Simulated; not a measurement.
# Al2Cu: an energy map of one atom

This session takes Al2Cu and sets out to map the energy of atom 3 (Cu) over a plane.

Program: an electronic-structure code. Level of theory: DFT PBEsol, scalar-relativistic, plane waves, PAW. These are calculated values, not measurements.

1 further run of the same task is left out (set aside as unsound or not needed). Runs told in other sessions of the task aren't counted.

**1. Starting point**

The structure is cubic, space group Fm-3m (No. 225). Conventional cell: a = 5.726 Å, b = 5.726 Å, c = 5.726 Å, α = 90.00°, β = 90.00°, γ = 90.00°. Al (site symmetry -43m) is surrounded by 4 Cu at 2.48 Å. Cu (site symmetry m-3m) is surrounded by 8 Al at 2.48 Å.

Coordinates:

```cif
data_structure
_symmetry_space_group_name_H-M 'P 1'
_symmetry_Int_Tables_number 1
_cell_length_a 4.0491
_cell_length_b 4.0491
_cell_length_c 4.0491
_cell_angle_alpha 119.997
_cell_angle_beta 119.997
_cell_angle_gamma 90.005
_cell_volume 46.94
loop_
_atom_site_label
_atom_site_type_symbol
_atom_site_fract_x
_atom_site_fract_y
_atom_site_fract_z
_atom_site_occupancy
Al1 Al 0.75000 0.25000 0.50000 1
Al2 Al 0.25000 0.75000 0.50000 1
Cu1 Cu 0.50000 0.50000 0.00000 1
```

It goes back to an entry of the Materials Project, which need not be the stable form.

This cell was relaxed beforehand with the same method: volume 15.65 Å³/atom, gap on the mesh none (metal).

**2. The reference cell**

The reference gives a free energy of -7638.4206 eV, pressure 0.02 GPa, largest force 0.000 eV/Å and gap on the mesh none (metal). It was computed beforehand with the settings of the runs below.

**3. The scan: an energy map of one atom**

Atom 3 (Cu) is moved by p along (1.000, 0.000, 0.000) and q along (0.000, 0.000, 1.000) (Å), all else fixed; its images in the other cells move with it. Points alike by symmetry are run once.

**4. At p = -0.300, q = -0.300**

input.yaml reads:

```yaml
crystal:
  lattice:
    - [-2.0246315468, 2.0246315468, 2.8630136658]
    - [2.0246315468, -2.0246315468, 2.8630136658]
    - [2.0246315468, 2.0246315468, -2.8630136658]
  atoms:
    - { symbol: Al, position: [0.75, 0.25, 0.5] }
    - { symbol: Al, position: [0.25, 0.75, 0.5] }
    - { symbol: Cu, position: [0.4476076549, 0.3735201004, -0.0740875545] }
basis:
  ecutwfc: 420
kpoints:
  mp_grid: { grid: [16, 16, 16] }
hamiltonian:
  xc: pbesol
scf:
  occupations: { method: gaussian, width: 0.15 }
output:
  forces: true
  stress: true
  eigenvalues: true
```

Started as:

```
dft run input.yaml --threads 2 --pin off --max-ram 5120MiB --backend cpu --events-out ev --progress --plain --runs-dir out
```

The program printed:

```text
Warning: RAYON_NUM_THREADS=2 ignored (pool sized by the plan → 2); use --threads N
Engine: dft, aarch64-unknown-linux-gnu
Pseudopotentials: kind: paw
Pseudopotential: Al, paw, valence charge 3, recommended cutoff 420 eV (normal), Al.paw
Pseudopotential: Cu, paw, valence charge 19, recommended cutoff 420 eV (normal), Cu.paw
Functional definition: PBEsol
  exchange = pbesol_x
  correlation = pbesol_c
Crystal: 3 atoms, lattice volume = 46.943 Å³
Basis set: ecut = 420 eV, 941 PW (Γ), exchange–correlation on 60×60×60 points (8 copies of the dense FFT grid, shifted against one another)
Bands: 17, of which v1, the nominal top of the filled ones, is band 13 counted from 1 (12 counted from 0)
Symmetry: 2 space group operations
Space group: Cm (ITA 8), of the structure as read, at distance tolerance 3.6e-5 Å
k-points: 1098 of 4096 (time reversal used)
Non-local potential: Al, projectors of the file, l = 0: 2, l = 1: 2, l = 2: 1
Non-local potential: Cu, projectors of the file, l = 0: 3, l = 1: 2, l = 2: 3, l = 3: 1
PAW form: soft (Blöchl's): semilocal exchange-correlation on the pseudo side does not see the compensation charge
PAW frozen core: Al, regenerated for the run's functional, and the local potential with it (the file was generated under x = pbe(κ = 0.804, μ = 0.2195149727645171), c = pbe(β = 0.06672455060314922))
PAW frozen core: Cu, regenerated for the run's functional, and the local potential with it (the file was generated under x = pbe(κ = 0.804, μ = 0.2195149727645171), c = pbe(β = 0.06672455060314922))
PAW one-centre angular grid: Al, 110 points (default); XC on 64 Gauss nodes
PAW one-centre angular grid: Cu, 590 points (default); XC on 64 Gauss nodes
Initial density: superposition of atomic densities (neutral atoms: chi_scale 0, normalization atom), corrected by the library's trained network
Initial wavefunctions: pseudopotential atomic-orbital guess
Functional: x = pbesol(κ = 0.804, μ = 0.12345679012345678), c = pbesol(β = 0.046)
SCF iter   1: F=—  HF=-7637.629154 eV  |F-HF|=—  |Δ(HF+E_count)|=         —  Δρ=9.52e-3  dr2=2.27e-2  ethr=1.77e-3  ⟨swp⟩=5.2  Hψ=95363  notcnv=0
preconditioner: auto → Kerker (q_TF=auto, 2.456 Å⁻¹)  [metal: Δε(μ)=0.006 eV  Ē_g=8.531 eV  σ=0.150 eV  W_gap=0.02  n_scr=14 (ndim 8)  ℏωp=22.3 eV  f_vac=0.000  D(μ)=0.82/eV (n_scr^D=0)]
SCF iter   2: F=—  HF=-7637.624811 eV  |F-HF|=—  |Δ(HF+E_count)|=   4.34e-3  Δρ=1.34e-3  dr2=8.96e-4  ethr=9.10e-5  ⟨swp⟩=2.1  Hψ=35665  notcnv=0
SCF iter   3: F=—  HF=-7637.624595 eV  |F-HF|=—  |Δ(HF+E_count)|=   2.16e-4  Δρ=1.14e-3  dr2=5.48e-4  ethr=3.58e-6  ⟨swp⟩=2.1  Hψ=24981  notcnv=0
SCF iter   4: F=—  HF=-7637.624572 eV  |F-HF|=—  |Δ(HF+E_count)|=   2.25e-5  Δρ=3.16e-4  dr2=7.65e-5  ethr=2.19e-6  ⟨swp⟩=1.0  Hψ=18460  notcnv=0
SCF iter   5: F=—  HF=-7637.624568 eV  |F-HF|=—  |Δ(HF+E_count)|=   3.67e-6  Δρ=7.23e-5  dr2=3.52e-6  ethr=3.06e-7  ⟨swp⟩=1.8  Hψ=22707  notcnv=0
SCF iter   6: F=—  HF=-7637.624569 eV  |F-HF|=—  |Δ(HF+E_count)|=   7.14e-8  Δρ=3.16e-5  dr2=6.54e-7  ethr=1.41e-8  ⟨swp⟩=2.1  Hψ=26464  notcnv=0
SCF iter   7: F=-7637.624568 eV  HF=-7637.624568 eV  |F-HF|=4.04e-8  |Δ(HF+E_count)|=   1.22e-7  Δρ=4.44e-6  dr2=1.45e-8  ethr=4.00e-10  ⟨swp⟩=3.0  Hψ=69102  notcnv=0
SCF 1 converged in 7 iterations: F = -7637.624568 eV  dr2 = 1.45e-8
SCF converged after 7 iterations
Free energy (F): -7637.624568 eV
Harris-Foulkes:  -7637.624568 eV  (|F-HF|=4.04e-8)
Internal energy: -7637.615481 eV  (E = F + TS)
E sigma→0 (E₀):  -7637.620025 eV
Entropy (-TS):   -0.009087 eV (-3.029 meV/atom)
Fermi energy:    9.383560 eV
--- Per-component energies (eV) ---
  E_band       = -494.739953
  E_kinetic    = 348.478750
  E_local      = -5906.401181  (includes V_loc(G=0)·N_el)
  E_nonlocal   = 405.587523
  E_hartree    = 2639.866111
  E_xc         = -169.737332
  E_vxc        = -176.223350  (∫ρ·V_xc dr)
  E_paw        = -2530.002154  (= ΣΔE_a)
  E_vpaw       = -445.923862  (= ΣTr[D̂ρ^β])
  E_aug_tail   = 0.000233  (compensation charges beyond the density's cutoff)
  E_ewald      = -2425.651911
  E_core_change = 0.244480  (= ΣΔE_core)
  E_smearing   = -0.009087  (= −TS)
  E_closure    = 0.000000  (closes the sum)
  Σ components = -7637.624568   (vs F -7637.624568, Δ=0.00e0)
--- Forces (eV/Å), atoms counted from 1 ---
  atom   1  Al    -0.34448719     0.00000000    -0.76997432
  atom   2  Al    -2.90585705     0.00000000    -2.09183557
  atom   3  Cu     3.25031612     0.00000000     2.86178430
  max |Σ_I F_I| component: 2.81e-5 eV/Å
--- Stress (GPa, compression-positive) ---
       12.450966       0.000000       7.792940
        0.000000       3.516282       0.000000
        7.792940       0.000000       5.802795
  P = ⅓ Tr σ = 7.2567 GPa (72.567 kbar)
--- Band table (eV; the first three rows and the last of 1098) ---
  k-point 0: bands = ["-104.3831", "-61.9622", "-61.8650", "-61.8363", "-0.9489", "4.4737", "4.6308", "4.6409", "5.0911", "5.1310", "11.2782", "11.6282", "11.8920", "12.6771", "12.9418", "13.1290", "14.1693"]
  k-point 1: bands = ["-104.3831", "-61.9621", "-61.8650", "-61.8363", "-0.8784", "4.4746", "4.6247", "4.6455", "5.0817", "5.1333", "10.8131", "11.1427", "11.6033", "12.3202", "13.5220", "13.7779", "14.5414"]
  k-point 2: bands = ["-104.3831", "-61.9622", "-61.8650", "-61.8363", "-0.6674", "4.4626", "4.6088", "4.6751", "5.0472", "5.1460", "10.0510", "10.2839", "11.1076", "11.5621", "13.5710", "14.6688", "14.9009"]
  k-point 1097: bands = ["-104.3831", "-61.9622", "-61.8650", "-61.8364", "2.9214", "3.6428", "4.0107", "5.0082", "5.0794", "5.2548", "5.4421", "7.3901", "7.5050", "9.7003", "10.7712", "18.5152", "19.7346"]
```

Run time: 32 s. Hardware: 2 threads of Arm Neoverse V2, shared host; peak memory 1.1 GiB.

**5. Point p = -0.300, q = 0.000**

Changes to input.yaml since step 4:

```diff
@@ -8,3 +8,3 @@
     - { symbol: Al, position: [0.25, 0.75, 0.5] }
-    - { symbol: Cu, position: [0.4476076549, 0.3735201004, -0.0740875545] }
+    - { symbol: Cu, position: [0.5, 0.4259124455, -0.0740875545] }
 basis:
```

Started as:

```
dft run input.yaml --threads 2 --pin off --max-ram 5120MiB --backend cpu --events-out ev --progress --plain --runs-dir out
```

The program printed:

```text
Warning: RAYON_NUM_THREADS=2 ignored (pool sized by the plan → 2); use --threads N
[... 7 set-up lines as earlier in the session ...]
Crystal: 3 atoms, lattice volume = 46.943 Å³
Basis set: ecut = 420 eV, 941 PW (Γ), exchange–correlation on 60×60×60 points (8 copies of the dense FFT grid, shifted against one another)
Bands: 17, of which v1, the nominal top of the filled ones, is band 13 counted from 1 (12 counted from 0)
Symmetry: 4 space group operations
Space group: Imm2 (ITA 44), of the structure as read, at distance tolerance 3.6e-5 Å
k-points: 621 of 4096 (time reversal used)
[... 10 set-up lines as earlier in the session ...]
SCF iter   1: F=—  HF=-7638.063337 eV  |F-HF|=—  |Δ(HF+E_count)|=         —  Δρ=9.24e-3  dr2=2.17e-2  ethr=1.77e-3  ⟨swp⟩=5.2  Hψ=53292  notcnv=0
preconditioner: auto → Kerker (q_TF=auto, 2.456 Å⁻¹)  [metal: Δε(μ)=0.002 eV  Ē_g=8.472 eV  σ=0.150 eV  W_gap=0.01  n_scr=14 (ndim 8)  ℏωp=22.3 eV  f_vac=0.000  D(μ)=0.84/eV (n_scr^D=0)]
SCF iter   2: F=—  HF=-7638.059248 eV  |F-HF|=—  |Δ(HF+E_count)|=   4.09e-3  Δρ=1.29e-3  dr2=8.48e-4  ethr=8.69e-5  ⟨swp⟩=2.1  Hψ=20060  notcnv=0
SCF iter   3: F=—  HF=-7638.059073 eV  |F-HF|=—  |Δ(HF+E_count)|=   1.74e-4  Δρ=1.12e-3  dr2=5.54e-4  ethr=3.39e-6  ⟨swp⟩=2.1  Hψ=13963  notcnv=0
SCF iter   4: F=—  HF=-7638.059067 eV  |F-HF|=—  |Δ(HF+E_count)|=   6.82e-6  Δρ=3.43e-4  dr2=8.60e-5  ethr=2.21e-6  ⟨swp⟩=1.0  Hψ=10413  notcnv=0
SCF iter   5: F=—  HF=-7638.059063 eV  |F-HF|=—  |Δ(HF+E_count)|=   3.67e-6  Δρ=7.21e-5  dr2=3.77e-6  ethr=3.44e-7  ⟨swp⟩=1.5  Hψ=12289  notcnv=0
SCF iter   6: F=—  HF=-7638.059063 eV  |F-HF|=—  |Δ(HF+E_count)|=   8.26e-8  Δρ=3.22e-5  dr2=6.43e-7  ethr=1.51e-8  ⟨swp⟩=2.3  Hψ=15600  notcnv=0
SCF iter   7: F=-7638.059063 eV  HF=-7638.059063 eV  |F-HF|=3.48e-8  |Δ(HF+E_count)|=   1.31e-7  Δρ=4.59e-6  dr2=1.49e-8  ethr=4.00e-10  ⟨swp⟩=2.9  Hψ=38828  notcnv=0
SCF 1 converged in 7 iterations: F = -7638.059063 eV  dr2 = 1.49e-8
SCF converged after 7 iterations
Free energy (F): -7638.059063 eV
Harris-Foulkes:  -7638.059063 eV  (|F-HF|=3.48e-8)
Internal energy: -7638.049726 eV  (E = F + TS)
E sigma→0 (E₀):  -7638.054394 eV
Entropy (-TS):   -0.009337 eV (-3.112 meV/atom)
Fermi energy:    9.373579 eV
--- Per-component energies (eV) ---
  E_band       = -492.836336
  E_kinetic    = 347.683047
  E_local      = -5893.589046  (includes V_loc(G=0)·N_el)
  E_nonlocal   = 404.511810
  E_hartree    = 2634.696621
  E_xc         = -169.547382
  E_vxc        = -176.001347  (∫ρ·V_xc dr)
  E_paw        = -2529.355616  (= ΣΔE_a)
  E_vpaw       = -444.843664  (= ΣTr[D̂ρ^β])
  E_aug_tail   = 0.000230  (compensation charges beyond the density's cutoff)
  E_ewald      = -2432.693871
  E_core_change = 0.244480  (= ΣΔE_core)
  E_smearing   = -0.009337  (= −TS)
  E_closure    = 0.000000  (closes the sum)
  Σ components = -7638.059063   (vs F -7638.059063, Δ=0.00e0)
--- Forces (eV/Å), atoms counted from 1 ---
  atom   1  Al    -1.27194682     0.00000000     0.58591653
  atom   2  Al    -1.27194682     0.00000000    -0.58591653
  atom   3  Cu     2.54387959     0.00000000     0.00000000
  max |Σ_I F_I| component: 1.40e-5 eV/Å
--- Stress (GPa, compression-positive) ---
        6.232599       0.000000       0.000000
        0.000000      -0.670092       0.000000
        0.000000       0.000000       4.907785
  P = ⅓ Tr σ = 3.4901 GPa (34.901 kbar)
--- Band table (eV; the first three rows and the last of 621) ---
  k-point 0: bands = ["-104.2908", "-61.8107", "-61.8073", "-61.7583", "-0.9496", "4.6243", "4.7041", "4.7169", "5.2146", "5.2545", "11.5849", "11.6930", "12.2426", "12.3554", "12.7969", "12.9817", "13.9826"]
  k-point 1: bands = ["-104.2908", "-61.8107", "-61.8073", "-61.7583", "-0.8792", "4.6156", "4.7023", "4.7270", "5.2140", "5.2485", "11.0711", "11.0915", "11.9060", "12.0455", "13.5580", "13.5777", "14.4138"]
  k-point 2: bands = ["-104.2908", "-61.8107", "-61.8073", "-61.7583", "-0.6684", "4.5705", "4.7189", "4.7579", "5.1893", "5.2526", "10.2411", "10.2480", "11.3090", "11.3391", "13.6337", "14.6941", "14.7233"]
  k-point 620: bands = ["-104.2908", "-61.8108", "-61.8074", "-61.7583", "3.1637", "3.4438", "4.1553", "5.1300", "5.2051", "5.3813", "5.4115", "7.3600", "7.4945", "9.7410", "10.8231", "18.4618", "19.9279"]
```

Wall time 19 s (2 threads of Arm Neoverse V2, shared host); peak memory 0.75 GiB.

**6. At p = 0.000, q = -0.300**

Changes to input.yaml since step 5:

```diff
@@ -8,3 +8,3 @@
     - { symbol: Al, position: [0.25, 0.75, 0.5] }
-    - { symbol: Cu, position: [0.5, 0.4259124455, -0.0740875545] }
+    - { symbol: Cu, position: [0.4476076549, 0.4476076549, 0.0] }
 basis:
```

Started as:

```
dft run input.yaml --threads 2 --pin off --max-ram 5120MiB --backend cpu --events-out ev --progress --plain --runs-dir out
```

The program printed:

```text
[... 32 lines left out ...]
SCF 1 converged in 7 iterations: F = -7638.083614 eV  dr2 = 1.40e-8
SCF converged after 7 iterations
Free energy (F): -7638.083614 eV
Harris-Foulkes:  -7638.083614 eV  (|F-HF|=2.77e-8)
Internal energy: -7638.074143 eV  (E = F + TS)
E sigma→0 (E₀):  -7638.078878 eV
Entropy (-TS):   -0.009471 eV (-3.157 meV/atom)
Fermi energy:    9.373465 eV
--- Per-component energies (eV) ---
  E_band       = -492.729678
  E_kinetic    = 347.658181
  E_local      = -5893.122738  (includes V_loc(G=0)·N_el)
  E_nonlocal   = 404.430619
  E_hartree    = 2634.516505
  E_xc         = -169.547921
  E_vxc        = -176.003112  (∫ρ·V_xc dr)
  E_paw        = -2529.293678  (= ΣΔE_a)
  E_vpaw       = -444.734520  (= ΣTr[D̂ρ^β])
  E_aug_tail   = 0.000233  (compensation charges beyond the density's cutoff)
  E_ewald      = -2432.959824
  E_core_change = 0.244480  (= ΣΔE_core)
  E_smearing   = -0.009471  (= −TS)
  E_closure    = -0.000000  (closes the sum)
  Σ components = -7638.083614   (vs F -7638.083614, Δ=0.00e0)
--- Forces (eV/Å), atoms counted from 1 ---
  atom   1  Al    -0.00000000    -0.00000000    -1.10768835
  atom   2  Al     0.00000000    -0.00000000    -1.10768835
  atom   3  Cu    -0.00000000     0.00000000     2.21536885
  max |Σ_I F_I| component: 7.86e-6 eV/Å
--- Stress (GPa, compression-positive) ---
        4.541144       0.000000       0.000000
        0.000000       4.541144      -0.000000
        0.000000      -0.000000       0.966745
  P = ⅓ Tr σ = 3.3497 GPa (33.497 kbar)
--- Band table (eV; the first three rows and the last of 349) ---
  k-point 0: bands = ["-104.2852", "-61.8030", "-61.8030", "-61.7526", "-0.9507", "4.6197", "4.7232", "4.7232", "5.2046", "5.2783", "11.6276", "11.6276", "12.1776", "12.3437", "12.9476", "12.9476", "13.9680"]
  k-point 1: bands = ["-104.2852", "-61.8030", "-61.8030", "-61.7526", "-0.8800", "4.6294", "4.7030", "4.7335", "5.1954", "5.2802", "11.0545", "11.0776", "11.8632", "12.0996", "13.5561", "13.6045", "14.4050"]
  k-point 2: bands = ["-104.2852", "-61.8030", "-61.8030", "-61.7526", "-0.6686", "4.6324", "4.6716", "4.7647", "5.1617", "5.2910", "10.2056", "10.2413", "11.3228", "11.3573", "13.5976", "14.7246", "14.7540"]
  k-point 348: bands = ["-104.2852", "-61.8031", "-61.8031", "-61.7528", "2.9259", "3.6749", "4.0626", "5.1881", "5.1881", "5.3628", "5.6418", "7.3891", "7.3891", "9.7580", "10.8149", "18.4590", "19.7546"]
```

It took 10 s on 2 threads of Arm Neoverse V2, shared host; peak memory 0.55 GiB.

**7. Point p = -0.300, q = -0.150**

Changes to input.yaml since step 6:

```diff
@@ -8,3 +8,3 @@
     - { symbol: Al, position: [0.25, 0.75, 0.5] }
-    - { symbol: Cu, position: [0.4476076549, 0.4476076549, 0.0] }
+    - { symbol: Cu, position: [0.4738038275, 0.399716273, -0.0740875545] }
 basis:
```

Started as:

```
dft run input.yaml --threads 2 --pin off --max-ram 5120MiB --backend cpu --events-out ev --progress --plain --runs-dir out
```

The program printed:

```text
[... 32 lines left out ...]
SCF 1 converged in 7 iterations: F = -7637.949529 eV  dr2 = 1.44e-8
SCF converged after 7 iterations
Free energy (F): -7637.949529 eV
Harris-Foulkes:  -7637.949529 eV  (|F-HF|=3.70e-8)
Internal energy: -7637.940298 eV  (E = F + TS)
E sigma→0 (E₀):  -7637.944914 eV
Entropy (-TS):   -0.009231 eV (-3.077 meV/atom)
Fermi energy:    9.376468 eV
--- Per-component energies (eV) ---
  E_band       = -493.330543
  E_kinetic    = 347.887687
  E_local      = -5896.861363  (includes V_loc(G=0)·N_el)
  E_nonlocal   = 404.781217
  E_hartree    = 2636.012551
  E_xc         = -169.596624
  E_vxc        = -176.059045  (∫ρ·V_xc dr)
  E_paw        = -2529.517517  (= ΣΔE_a)
  E_vpaw       = -445.113820  (= ΣTr[D̂ρ^β])
  E_aug_tail   = 0.000232  (compensation charges beyond the density's cutoff)
  E_ewald      = -2430.890961
  E_core_change = 0.244480  (= ΣΔE_core)
  E_smearing   = -0.009231  (= −TS)
  E_closure    = -0.000000  (closes the sum)
  Σ components = -7637.949529   (vs F -7637.949529, Δ=0.00e0)
--- Forces (eV/Å), atoms counted from 1 ---
  atom   1  Al    -0.74330091     0.00000000    -0.12247809
  atom   2  Al    -1.97766851     0.00000000    -1.33425911
  atom   3  Cu     2.72095098     0.00000000     1.45672828
  max |Σ_I F_I| component: 1.84e-5 eV/Å
--- Stress (GPa, compression-positive) ---
        7.790390       0.000000       3.985458
        0.000000       0.383781       0.000000
        3.985460       0.000000       5.164056
  P = ⅓ Tr σ = 4.4461 GPa (44.461 kbar)
--- Band table (eV; the first three rows and the last of 1098) ---
  k-point 0: bands = ["-104.3148", "-61.8617", "-61.8032", "-61.7859", "-0.9493", "4.5863", "4.6874", "4.6933", "5.1924", "5.2123", "11.4678", "11.7800", "11.9645", "12.6262", "12.7904", "12.9900", "14.0383"]
  k-point 1: bands = ["-104.3148", "-61.8617", "-61.8032", "-61.7859", "-0.8789", "4.5809", "4.6828", "4.7029", "5.1894", "5.2086", "10.9602", "11.1620", "11.7537", "12.1813", "13.5154", "13.6559", "14.4497"]
  k-point 2: bands = ["-104.3148", "-61.8617", "-61.8032", "-61.7859", "-0.6681", "4.5448", "4.6902", "4.7340", "5.1557", "5.2213", "10.1592", "10.2943", "11.2047", "11.4453", "13.6164", "14.6652", "14.7913"]
  k-point 1097: bands = ["-104.3148", "-61.8618", "-61.8033", "-61.7860", "3.0807", "3.5159", "4.1177", "5.0938", "5.1721", "5.3703", "5.4003", "7.3692", "7.4982", "9.7306", "10.8097", "18.4761", "19.8707"]
```

Wall time 32 s (2 threads of Arm Neoverse V2, shared host); peak memory 1.1 GiB.

(Continued in part 2 of 2.)
